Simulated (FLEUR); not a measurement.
Si under changes of volume

One of the cells (20.165 Å³/atom); the others are scaled copies at fixed shape and fractional positions:

```xyz
2
Lattice="0.0000 2.7219 2.7219 2.7219 0.0000 2.7219 2.7219 2.7219 0.0000" Properties=species:S:1:pos:R:3 pbc="T T T"
Si    2.7219    2.7219    2.7219
Si    4.0828    4.0828    4.0828
```

* Program: FLEUR MaX-R8.1 (later development tree)
* Functional: PBEsol
* Potentials or basis: all-electron
* Basis: FLAPW
* Kmax: 4.9 1/bohr
* k mesh: 8 × 8 × 8
* Occupations: fermi-dirac, width 0.05 eV
* Spin: no spin polarisation

```csv
volume (Å³/atom),energy over the lowest point (meV/atom),gap on the mesh (eV)
18.955,18.88,0.42
19.358,7.09,0.46
19.761,0.99,0.49
20.165,0.00,0.52
20.568,3.62,0.55
20.971,?,?
21.375,22.85,0.61
```

What does the run at 20.971 Å³/atom give?

Energy over the lowest point 11.38 meV/atom; gap on the mesh 0.58 eV.

Worked out: A Birch-Murnaghan fit of order 3 (a polynomial in V^(-2/3)) to the other rows has its minimum at 20.04 Å³/atom with B0 = V·E''(V) = 94 GPa and B' = 4.3. It gives 11.36 meV/atom at 20.971 Å³/atom, against the run's 11.38. A straight line through the other rows of the gap, of slope 1.56 eV per unit of ln V, gives 0.58 eV, against the run's 0.58.

Energies are extrapolated to zero smearing.

A mesh can miss the band edges.

Cost: 7 timed runs behind this (PBEsol equation of state; inputs of 2 atoms) took 30 to 35 s of wall time each (median 32 s), on one thread of Arm Neoverse V2. Launch command: `inpgen -f crystal.txt -profile fastHighL; fleur_MPI`. The hosts were shared with other jobs.
